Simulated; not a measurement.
# Mg: a listed cell, distorted in several ways

A set of self-consistent runs on Mg under random distortions, further strains and shifts, distortions that keep the symmetry, to map its energy surface near the listed cell.

Method: DFT PBE, scalar-relativistic, plane waves, PAW.

### Step 1. Starting point

The structure is cubic, space group Fm-3m (No. 225). Conventional cell: a = 4.489 Å, b = 4.489 Å, c = 4.489 Å, α = 90.00°, β = 90.00°, γ = 90.00°. Around Mg (site symmetry m-3m) lie 12 Mg at 3.17 Å.

As a file:

```cif
data_structure
_symmetry_space_group_name_H-M 'P 1'
_symmetry_Int_Tables_number 1
_cell_length_a 3.1739
_cell_length_b 3.1739
_cell_length_c 3.1739
_cell_angle_alpha 60.000
_cell_angle_beta 60.000
_cell_angle_gamma 60.000
_cell_volume 22.61
loop_
_atom_site_label
_atom_site_type_symbol
_atom_site_fract_x
_atom_site_fract_y
_atom_site_fract_z
_atom_site_occupancy
Mg1 Mg 0.00000 0.00000 0.00000 1
```

The structure comes from the Materials Project (structure only).

### Step 2. A change within the space group

The change: strain xx, yy, zz, yz, xz, xy = +3.8, +3.8, +3.8, +0.0, +0.0, +0.0 %.

File input.yaml:

```yaml
crystal:
  lattice:
    - [0.0, 2.3296723834, 2.3296723834]
    - [2.3296723834, 0.0, 2.3296723834]
    - [2.3296723834, 2.3296723834, 0.0]
  atoms:
    - { symbol: Mg, position: [0.0, 0.0, 0.0] }
basis:
  ecutwfc: 420
kpoints:
  mp_grid: { grid: [16, 16, 16] }
hamiltonian:
  xc: pbe
scf:
  occupations: { method: gaussian, width: 0.1 }
output:
  forces: true
  stress: true
  eigenvalues: true
```

Started as:

```console
dft run input.yaml --threads 1 --pin off --max-ram 1331MiB --backend cpu --events-out ev --progress --plain --runs-dir out
```

Standard output:

```text
Warning: RAYON_NUM_THREADS=1 ignored (pool sized by the plan → 1); use --threads N
Engine: dft, x86_64-unknown-linux-gnu
Pseudopotentials: kind: paw
Pseudopotential: Mg, paw, valence charge 10, recommended cutoff 420 eV (normal), Mg.paw
Functional definition: PBE
  parameter kappa = 0.804
  parameter beta = 0.06672455060314922
  exchange = pbe_x(kappa = kappa, mu = beta*pi^2/3)
  correlation = pbe_c(beta = beta)
Crystal: 1 atoms, lattice volume = 25.288 Å³
Basis set: ecut = 420 eV, 531 PW (Γ), exchange–correlation on 48×48×48 points (8 copies of the dense FFT grid, shifted against one another)
Bands: 9, of which v1, the nominal top of the filled ones, is band 5 counted from 1 (4 counted from 0)
Symmetry: 48 space group operations
Space group: Fm-3m (ITA 225), of the structure as read, at distance tolerance 2.9e-5 Å
k-points: 145 of 4096
Non-local potential: Mg, projectors of the file, l = 0: 3, l = 1: 2, l = 2: 1
PAW form: soft (Blöchl's): semilocal exchange-correlation on the pseudo side does not see the compensation charge
PAW one-centre angular grid: Mg, 110 points (default); XC on 64 Gauss nodes
Initial density: superposition of atomic densities (neutral atoms: chi_scale 0, normalization atom), corrected by the library's trained network
Initial wavefunctions: pseudopotential atomic-orbital guess
Functional: x = pbe(κ = 0.804, μ = 0.2195149727645171), c = pbe(β = 0.06672455060314922)
SCF iter   1: F=—  HF=-1923.769958 eV  |F-HF|=—  |Δ(HF+E_count)|=         —  Δρ=5.58e-4  dr2=5.70e-5  ethr=1.77e-3  ⟨swp⟩=5.5  Hψ=9127  notcnv=0
preconditioner: auto → none  [metal: Δε(μ)=0.078 eV  Ē_g=9.298 eV  σ=0.100 eV  W_gap=0.39  n_scr=8 (ndim 8)  ℏωp=10.4 eV  f_vac=0.000  D(μ)=0.55/eV (n_scr^D=0)  sad-step TF]
SCF iter   2: F=—  HF=-1923.770075 eV  |F-HF|=—  |Δ(HF+E_count)|=   1.17e-4  Δρ=3.71e-4  dr2=2.62e-5  ethr=5.70e-7  ⟨swp⟩=2.7  Hψ=3294  notcnv=0
SCF iter   3: F=—  HF=-1923.770088 eV  |F-HF|=—  |Δ(HF+E_count)|=   1.27e-5  Δρ=1.10e-4  dr2=2.55e-6  ethr=2.62e-7  ⟨swp⟩=1.0  Hψ=1310  notcnv=0
iter 4 did not close the SCF: its close was put off for the readings that it lacked (scf_convergence_deferred on its scf_iter line)
SCF iter   4: F=-1923.770089 eV  HF=-1923.770089 eV  |F-HF|=5.06e-8  |Δ(HF+E_count)|=   1.59e-6  Δρ=1.70e-5  dr2=2.13e-8  ethr=2.55e-8  ⟨swp⟩=1.8  Hψ=1420  notcnv=0
iter 5 did not close the SCF: its close was put off for the readings that it lacked (scf_convergence_deferred on its scf_iter line)
SCF iter   5: F=-1923.770089 eV  HF=-1923.770089 eV  |F-HF|=4.66e-9  |Δ(HF+E_count)|=   3.00e-8  Δρ=5.15e-6  dr2=2.19e-9  ethr=2.13e-10  ⟨swp⟩=2.0  Hψ=1901  notcnv=0
SCF iter   6: F=-1923.770089 eV  HF=-1923.770089 eV  |F-HF|=3.87e-11  |Δ(HF+E_count)|=   2.85e-9  Δρ=4.67e-7  dr2=2.40e-11  ethr=2.19e-11  ⟨swp⟩=1.7  Hψ=3979  notcnv=0
SCF 1 converged in 6 iterations: F = -1923.770089 eV  dr2 = 2.40e-11
SCF converged after 6 iterations
Free energy (F): -1923.770089 eV
Harris-Foulkes:  -1923.770089 eV  (|F-HF|=3.87e-11)
Internal energy: -1923.767334 eV  (E = F + TS)
E sigma→0 (E₀):  -1923.768712 eV
Entropy (-TS):   -0.002755 eV (-2.755 meV/atom)
Fermi energy:    4.874442 eV
--- Per-component energies (eV) ---
  E_band       = -365.878992
  E_kinetic    = 74.230003
  E_local      = -1658.048400  (includes V_loc(G=0)·N_el)
  E_nonlocal   = 95.748866
  E_hartree    = 593.583669
  E_xc         = -28.025217
  E_vxc        = -36.136382  (∫ρ·V_xc dr)
  E_paw        = -292.783370  (= ΣΔE_a)
  E_vpaw       = -28.840249  (= ΣTr[D̂ρ^β])
  E_aug_tail   = -0.000002  (compensation charges beyond the density's cutoff)
  E_ewald      = -708.472883
  E_smearing   = -0.002755  (= −TS)
  E_closure    = 0.000000  (closes the sum)
  Σ components = -1923.770089   (vs F -1923.770089, Δ=0.00e0)
--- Forces (eV/Å), atoms counted from 1 ---
  atom   1  Mg     0.00000000     0.00000000     0.00000000
  max |Σ_I F_I| component: 8.01e-32 eV/Å
--- Stress (GPa, compression-positive) ---
       -2.647013       0.000000      -0.000000
        0.000000      -2.647013       0.000000
       -0.000000       0.000000      -2.647013
  P = ⅓ Tr σ = -2.6470 GPa (-26.470 kbar)
--- Band table (eV; the first three rows and the last of 145) ---
  k-point 0: bands = ["-71.2501", "-37.9933", "-37.9933", "-37.9933", "-1.6372", "16.6337", "16.6337", "16.6337", "18.0994"]
  k-point 1: bands = ["-71.2500", "-37.9941", "-37.9934", "-37.9934", "-1.5555", "15.2552", "16.3918", "16.3918", "18.2719"]
  k-point 2: bands = ["-71.2498", "-37.9964", "-37.9937", "-37.9937", "-1.3109", "13.3004", "15.9860", "15.9860", "18.0617"]
  k-point 144: bands = ["-71.2478", "-38.0076", "-38.0076", "-38.0016", "6.2775", "6.2775", "6.8541", "7.9020", "19.0495"]
```

Run time: 3.3 s. Hardware: 1 thread of an x86-64 CPU, shared host; peak memory 0.31 GiB.

### Step 3. Changed: preconditioner kerker

input.yaml, as its differences from that of step 2:

```diff
@@ -15,5 +15,6 @@
   occupations: { method: gaussian, width: 0.1 }
+  mixing: { preconditioner: kerker }
 output:
   forces: true
+  eigenvalues: true
   stress: true
-  eigenvalues: true
```

Started as:

```console
dft run input.yaml --threads 1 --pin off --max-ram 1331MiB --backend cpu --events-out ev --progress --plain --runs-dir out
```

Standard output:

```text
Warning: RAYON_NUM_THREADS=1 ignored (pool sized by the plan → 1); use --threads N
[... 8 set-up lines as earlier in the session ...]
Crystal: 1 atoms, lattice volume = 25.288 Å³
Basis set: ecut = 420 eV, 531 PW (Γ), exchange–correlation on 48×48×48 points (8 copies of the dense FFT grid, shifted against one another)
Bands: 9, of which v1, the nominal top of the filled ones, is band 5 counted from 1 (4 counted from 0)
[... 2 set-up lines as earlier in the session ...]
k-points: 145 of 4096
[... 6 set-up lines as earlier in the session ...]
SCF iter   1: F=—  HF=-1923.769958 eV  |F-HF|=—  |Δ(HF+E_count)|=         —  Δρ=5.58e-4  dr2=5.70e-5  ethr=1.77e-3  ⟨swp⟩=5.5  Hψ=9127  notcnv=0
SCF iter   2: F=—  HF=-1923.770075 eV  |F-HF|=—  |Δ(HF+E_count)|=   1.17e-4  Δρ=3.71e-4  dr2=2.62e-5  ethr=5.70e-7  ⟨swp⟩=2.7  Hψ=3294  notcnv=0
SCF iter   3: F=—  HF=-1923.770087 eV  |F-HF|=—  |Δ(HF+E_count)|=   1.18e-5  Δρ=1.80e-4  dr2=8.09e-6  ethr=2.62e-7  ⟨swp⟩=1.0  Hψ=1300  notcnv=0
SCF iter   4: F=—  HF=-1923.770089 eV  |F-HF|=—  |Δ(HF+E_count)|=   2.65e-6  Δρ=4.45e-5  dr2=2.08e-7  ethr=8.09e-8  ⟨swp⟩=1.8  Hψ=1419  notcnv=0
iter 5 did not close the SCF: its close was put off for the readings that it lacked (scf_convergence_deferred on its scf_iter line)
SCF iter   5: F=-1923.770089 eV  HF=-1923.770089 eV  |F-HF|=3.06e-10  |Δ(HF+E_count)|=   1.81e-7  Δρ=3.42e-6  dr2=1.45e-9  ethr=2.08e-9  ⟨swp⟩=2.0  Hψ=2023  notcnv=0
SCF iter   6: F=-1923.770089 eV  HF=-1923.770089 eV  |F-HF|=2.71e-11  |Δ(HF+E_count)|=  8.08e-10  Δρ=5.09e-7  dr2=4.62e-11  ethr=1.45e-11  ⟨swp⟩=1.1  Hψ=3876  notcnv=0
SCF 1 converged in 6 iterations: F = -1923.770089 eV  dr2 = 4.62e-11
SCF converged after 6 iterations
Free energy (F): -1923.770089 eV
Harris-Foulkes:  -1923.770089 eV  (|F-HF|=2.71e-11)
Internal energy: -1923.767334 eV  (E = F + TS)
E sigma→0 (E₀):  -1923.768712 eV
Entropy (-TS):   -0.002755 eV (-2.755 meV/atom)
Fermi energy:    4.874443 eV
--- Per-component energies (eV) ---
  E_band       = -365.878782
  E_kinetic    = 74.230032
  E_local      = -1658.048263  (includes V_loc(G=0)·N_el)
  E_nonlocal   = 95.748837
  E_hartree    = 593.583573
  E_xc         = -28.025227
  E_vxc        = -36.136396  (∫ρ·V_xc dr)
  E_paw        = -292.783402  (= ΣΔE_a)
  E_vpaw       = -28.840116  (= ΣTr[D̂ρ^β])
  E_aug_tail   = -0.000002  (compensation charges beyond the density's cutoff)
  E_ewald      = -708.472883
  E_smearing   = -0.002755  (= −TS)
  E_closure    = 0.000000  (closes the sum)
  Σ components = -1923.770089   (vs F -1923.770089, Δ=0.00e0)
--- Forces (eV/Å), atoms counted from 1 ---
  atom   1  Mg     0.00000000    -0.00000000    -0.00000000
  max |Σ_I F_I| component: 1.31e-31 eV/Å
--- Stress (GPa, compression-positive) ---
       -2.647011       0.000000       0.000000
        0.000000      -2.647011      -0.000000
        0.000000       0.000000      -2.647011
  P = ⅓ Tr σ = -2.6470 GPa (-26.470 kbar)
--- Band table (eV; the first three rows and the last of 145) ---
  k-point 0: bands = ["-71.2501", "-37.9932", "-37.9932", "-37.9932", "-1.6372", "16.6337", "16.6337", "16.6337", "18.0994"]
  k-point 1: bands = ["-71.2500", "-37.9940", "-37.9934", "-37.9934", "-1.5555", "15.2552", "16.3918", "16.3918", "18.2719"]
  k-point 2: bands = ["-71.2498", "-37.9964", "-37.9937", "-37.9937", "-1.3109", "13.3004", "15.9860", "15.9860", "18.0617"]
  k-point 144: bands = ["-71.2478", "-38.0076", "-38.0076", "-38.0016", "6.2775", "6.2775", "6.8541", "7.9020", "19.0495"]
```

It took 3.5 s on 1 thread of an x86-64 CPU, shared host; peak memory 0.31 GiB.

```csv
run,ending,energy change,pressure (GPa),gap (eV),force (eV/Å),cycles,time
step 2,converged,0,-2.6,0.00,0.00,6,3.3 s
variant,converged,0.0 meV/atom,-2.6,0.00,0.00,6,3.5 s
```

Energy and cycle count are those of the reference, so the change (mixing) left the result and the number of cycles as they were.

### Step 4. A distortion that keeps the symmetry

Against the listed cell: strain xx, yy, zz, yz, xz, xy = -3.0, -3.0, -3.0, +0.0, +0.0, +0.0 %.

input.yaml, as its differences from that of step 2:

```diff
@@ -2,5 +2,5 @@
   lattice:
-    - [0.0, 2.3296723834, 2.3296723834]
-    - [2.3296723834, 0.0, 2.3296723834]
-    - [2.3296723834, 2.3296723834, 0.0]
+    - [0.0, 2.1765019114, 2.1765019114]
+    - [2.1765019114, 0.0, 2.1765019114]
+    - [2.1765019114, 2.1765019114, 0.0]
   atoms:
```

Started as:

```console
dft run input.yaml --threads 1 --pin off --max-ram 1331MiB --backend cpu --events-out ev --progress --plain --runs-dir out
```

Standard output:

```text
Warning: RAYON_NUM_THREADS=1 ignored (pool sized by the plan → 1); use --threads N
[... 8 set-up lines as earlier in the session ...]
Crystal: 1 atoms, lattice volume = 20.621 Å³
Basis set: ecut = 420 eV, 411 PW (Γ), exchange–correlation on 48×48×48 points (8 copies of the dense FFT grid, shifted against one another)
Bands: 9, of which v1, the nominal top of the filled ones, is band 5 counted from 1 (4 counted from 0)
[... 1 set-up line as earlier in the session ...]
Space group: Fm-3m (ITA 225), of the structure as read, at distance tolerance 2.7e-5 Å
k-points: 145 of 4096
[... 6 set-up lines as earlier in the session ...]
SCF iter   1: F=—  HF=-1923.753221 eV  |F-HF|=—  |Δ(HF+E_count)|=         —  Δρ=5.18e-4  dr2=3.03e-5  ethr=1.77e-3  ⟨swp⟩=5.4  Hψ=9129  notcnv=0
preconditioner: auto → none  [insulator: Δε(μ)=0.152 eV  Ē_g=10.566 eV  σ=0.100 eV  W_gap=0.50  n_scr=0 (ndim 8)  ℏωp=11.6 eV  f_vac=0.000  D(μ)=0.60/eV (n_scr^D=0)  ε∞_Penn≈2.2]
SCF iter   2: F=—  HF=-1923.753301 eV  |F-HF|=—  |Δ(HF+E_count)|=   8.00e-5  Δρ=2.43e-4  dr2=6.53e-6  ethr=3.03e-7  ⟨swp⟩=3.1  Hψ=3260  notcnv=0
SCF iter   3: F=—  HF=-1923.753306 eV  |F-HF|=—  |Δ(HF+E_count)|=   5.65e-6  Δρ=5.16e-5  dr2=2.27e-7  ethr=6.53e-8  ⟨swp⟩=2.0  Hψ=1879  notcnv=0
iter 4 did not close the SCF: its close was put off for the readings that it lacked (scf_convergence_deferred on its scf_iter line)
SCF iter   4: F=-1923.753306 eV  HF=-1923.753306 eV  |F-HF|=1.64e-8  |Δ(HF+E_count)|=   2.76e-8  Δρ=1.37e-5  dr2=2.54e-8  ethr=2.27e-9  ⟨swp⟩=2.0  Hψ=2002  notcnv=0
iter 5 did not close the SCF: its close was put off for the readings that it lacked (scf_convergence_deferred on its scf_iter line)
SCF iter   5: F=-1923.753306 eV  HF=-1923.753306 eV  |F-HF|=3.79e-10  |Δ(HF+E_count)|=   1.80e-8  Δρ=3.94e-6  dr2=2.98e-9  ethr=2.54e-10  ⟨swp⟩=1.9  Hψ=1438  notcnv=0
SCF iter   6: F=-1923.753306 eV  HF=-1923.753306 eV  |F-HF|=7.28e-12  |Δ(HF+E_count)|=  1.73e-10  Δρ=4.53e-7  dr2=4.10e-11  ethr=2.98e-11  ⟨swp⟩=1.9  Hψ=3476  notcnv=0
SCF 1 converged in 6 iterations: F = -1923.753306 eV  dr2 = 4.10e-11
SCF converged after 6 iterations
Free energy (F): -1923.753306 eV
Harris-Foulkes:  -1923.753306 eV  (|F-HF|=7.28e-12)
Internal energy: -1923.750295 eV  (E = F + TS)
E sigma→0 (E₀):  -1923.751801 eV
Entropy (-TS):   -0.003012 eV (-3.012 meV/atom)
Fermi energy:    6.553129 eV
--- Per-component energies (eV) ---
  E_band       = -347.309131
  E_kinetic    = 75.593609
  E_local      = -1577.556099  (includes V_loc(G=0)·N_el)
  E_nonlocal   = 95.741005
  E_hartree    = 561.902604
  E_xc         = -28.864551
  E_vxc        = -37.257704  (∫ρ·V_xc dr)
  E_paw        = -292.235473  (= ΣΔE_a)
  E_vpaw       = -27.635080  (= ΣTr[D̂ρ^β])
  E_aug_tail   = -0.000002  (compensation charges beyond the density's cutoff)
  E_ewald      = -758.331386
  E_smearing   = -0.003012  (= −TS)
  E_closure    = 0.000000  (closes the sum)
  Σ components = -1923.753306   (vs F -1923.753306, Δ=0.00e0)
--- Forces (eV/Å), atoms counted from 1 ---
  atom   1  Mg     0.00000000    -0.00000000    -0.00000000
  max |Σ_I F_I| component: 8.01e-32 eV/Å
--- Stress (GPa, compression-positive) ---
        5.068060       0.000000       0.000000
       -0.000000       5.068060      -0.000000
       -0.000000       0.000000       5.068060
  P = ⅓ Tr σ = 5.0681 GPa (50.681 kbar)
--- Band table (eV; the first three rows and the last of 145) ---
  k-point 0: bands = ["-69.2676", "-35.9960", "-35.9960", "-35.9960", "-0.8310", "19.5918", "19.5918", "19.5918", "22.0280"]
  k-point 1: bands = ["-69.2674", "-35.9979", "-35.9963", "-35.9963", "-0.7372", "18.1730", "19.4202", "19.4202", "21.9469"]
  k-point 2: bands = ["-69.2668", "-36.0032", "-35.9971", "-35.9971", "-0.4566", "16.0227", "19.0727", "19.0727", "21.6166"]
  k-point 144: bands = ["-69.2610", "-36.0282", "-36.0282", "-36.0146", "8.0720", "8.0720", "8.5309", "10.7011", "22.5397"]
```

It took 2.6 s on 1 thread of an x86-64 CPU, shared host; peak memory 0.3 GiB.

### Step 5. Changed: mp_grid.grid [11, 11, 11]

input.yaml, as its differences from that of step 4:

```diff
@@ -10,3 +10,3 @@
 kpoints:
-  mp_grid: { grid: [16, 16, 16] }
+  mp_grid: { grid: [11, 11, 11] }
 hamiltonian:
@@ -17,3 +17,3 @@
   forces: true
+  eigenvalues: true
   stress: true
-  eigenvalues: true
```

Started as:

```console
dft run input.yaml --threads 1 --pin off --max-ram 1331MiB --backend cpu --events-out ev --progress --plain --runs-dir out
```

Standard output:

```text
Warning: RAYON_NUM_THREADS=1 ignored (pool sized by the plan → 1); use --threads N
[... 8 set-up lines as earlier in the session ...]
Crystal: 1 atoms, lattice volume = 20.621 Å³
Basis set: ecut = 420 eV, 411 PW (Γ), exchange–correlation on 48×48×48 points (8 copies of the dense FFT grid, shifted against one another)
Bands: 9, of which v1, the nominal top of the filled ones, is band 5 counted from 1 (4 counted from 0)
[... 2 set-up lines as earlier in the session ...]
k-points: 56 of 1331
[... 6 set-up lines as earlier in the session ...]
SCF iter   1: F=—  HF=-1923.750426 eV  |F-HF|=—  |Δ(HF+E_count)|=         —  Δρ=5.53e-4  dr2=3.68e-5  ethr=1.77e-3  ⟨swp⟩=5.3  Hψ=3515  notcnv=0
preconditioner: auto → none  [insulator: Δε(μ)=0.143 eV  Ē_g=10.625 eV  σ=0.100 eV  W_gap=0.57  n_scr=0 (ndim 8)  ℏωp=11.6 eV  f_vac=0.000  D(μ)=1.20/eV (n_scr^D=14)  ε∞_Penn≈2.2]
SCF iter   2: F=—  HF=-1923.750504 eV  |F-HF|=—  |Δ(HF+E_count)|=   7.86e-5  Δρ=2.44e-4  dr2=5.82e-6  ethr=3.68e-7  ⟨swp⟩=3.1  Hψ=1251  notcnv=0
SCF iter   3: F=—  HF=-1923.750510 eV  |F-HF|=—  |Δ(HF+E_count)|=   5.63e-6  Δρ=5.47e-5  dr2=2.74e-7  ethr=5.82e-8  ⟨swp⟩=2.0  Hψ=728  notcnv=0
iter 4 did not close the SCF: its close was put off for the readings that it lacked (scf_convergence_deferred on its scf_iter line)
SCF iter   4: F=-1923.750510 eV  HF=-1923.750510 eV  |F-HF|=1.47e-8  |Δ(HF+E_count)|=   8.42e-8  Δρ=1.61e-5  dr2=3.23e-8  ethr=2.74e-9  ⟨swp⟩=2.2  Hψ=779  notcnv=0
iter 5 did not close the SCF: its close was put off for the readings that it lacked (scf_convergence_deferred on its scf_iter line)
SCF iter   5: F=-1923.750510 eV  HF=-1923.750510 eV  |F-HF|=2.89e-10  |Δ(HF+E_count)|=   1.82e-8  Δρ=2.90e-6  dr2=1.50e-9  ethr=3.23e-10  ⟨swp⟩=2.1  Hψ=588  notcnv=0
SCF iter   6: F=-1923.750510 eV  HF=-1923.750510 eV  |F-HF|=8.41e-12  |Δ(HF+E_count)|=  1.76e-10  Δρ=4.34e-7  dr2=3.61e-11  ethr=1.50e-11  ⟨swp⟩=1.6  Hψ=1379  notcnv=0
SCF 1 converged in 6 iterations: F = -1923.750510 eV  dr2 = 3.61e-11
SCF converged after 6 iterations
Free energy (F): -1923.750510 eV
Harris-Foulkes:  -1923.750510 eV  (|F-HF|=8.41e-12)
Internal energy: -1923.744502 eV  (E = F + TS)
E sigma→0 (E₀):  -1923.747506 eV
Entropy (-TS):   -0.006009 eV (-6.009 meV/atom)
Fermi energy:    6.555520 eV
--- Per-component energies (eV) ---
  E_band       = -347.279815
  E_kinetic    = 75.601236
  E_local      = -1577.586387  (includes V_loc(G=0)·N_el)
  E_nonlocal   = 95.747011
  E_hartree    = 561.926089
  E_xc         = -28.865372
  E_vxc        = -37.258881  (∫ρ·V_xc dr)
  E_paw        = -292.235690  (= ΣΔE_a)
  E_vpaw       = -27.634897  (= ΣTr[D̂ρ^β])
  E_aug_tail   = -0.000002  (compensation charges beyond the density's cutoff)
  E_ewald      = -758.331386
  E_smearing   = -0.006009  (= −TS)
  E_closure    = 0.000000  (closes the sum)
  Σ components = -1923.750510   (vs F -1923.750510, Δ=0.00e0)
--- Forces (eV/Å), atoms counted from 1 ---
  atom   1  Mg     0.00000000    -0.00000000    -0.00000000
  max |Σ_I F_I| component: 2.88e-32 eV/Å
--- Stress (GPa, compression-positive) ---
        5.147311       0.000000       0.000000
       -0.000000       5.147311       0.000000
       -0.000000       0.000000       5.147311
  P = ⅓ Tr σ = 5.1473 GPa (51.473 kbar)
--- Band table (eV; the first three rows and the last of 56) ---
  k-point 0: bands = ["-69.2646", "-35.9931", "-35.9931", "-35.9931", "-0.8309", "19.5919", "19.5919", "19.5919", "22.0280"]
  k-point 1: bands = ["-69.2642", "-35.9970", "-35.9937", "-35.9937", "-0.6326", "17.2082", "19.2693", "19.2693", "21.8105"]
  k-point 2: bands = ["-69.2632", "-36.0074", "-35.9952", "-35.9952", "-0.0410", "14.0698", "18.7670", "18.7670", "21.2860"]
  k-point 55: bands = ["-69.2581", "-36.0268", "-36.0242", "-36.0106", "7.5183", "7.8251", "9.0248", "11.2965", "21.0401"]
```

It took 1.5 s on 1 thread of an x86-64 CPU, shared host; peak memory 0.27 GiB.

```csv
run,ending,energy change,pressure (GPa),gap (eV),force (eV/Å),cycles,time
step 4,converged,0,5.1,0.00,0.00,6,2.6 s
variant,converged,+2.8 meV/atom,5.1,0.00,0.00,6,1.5 s
```

Changing the k-point mesh moves the energy by +2.8 meV/atom. Sampling errors of the energy have no fixed sign. Cost: 1.5 s against 2.6 s.

(Continued in part 2 of 2.)
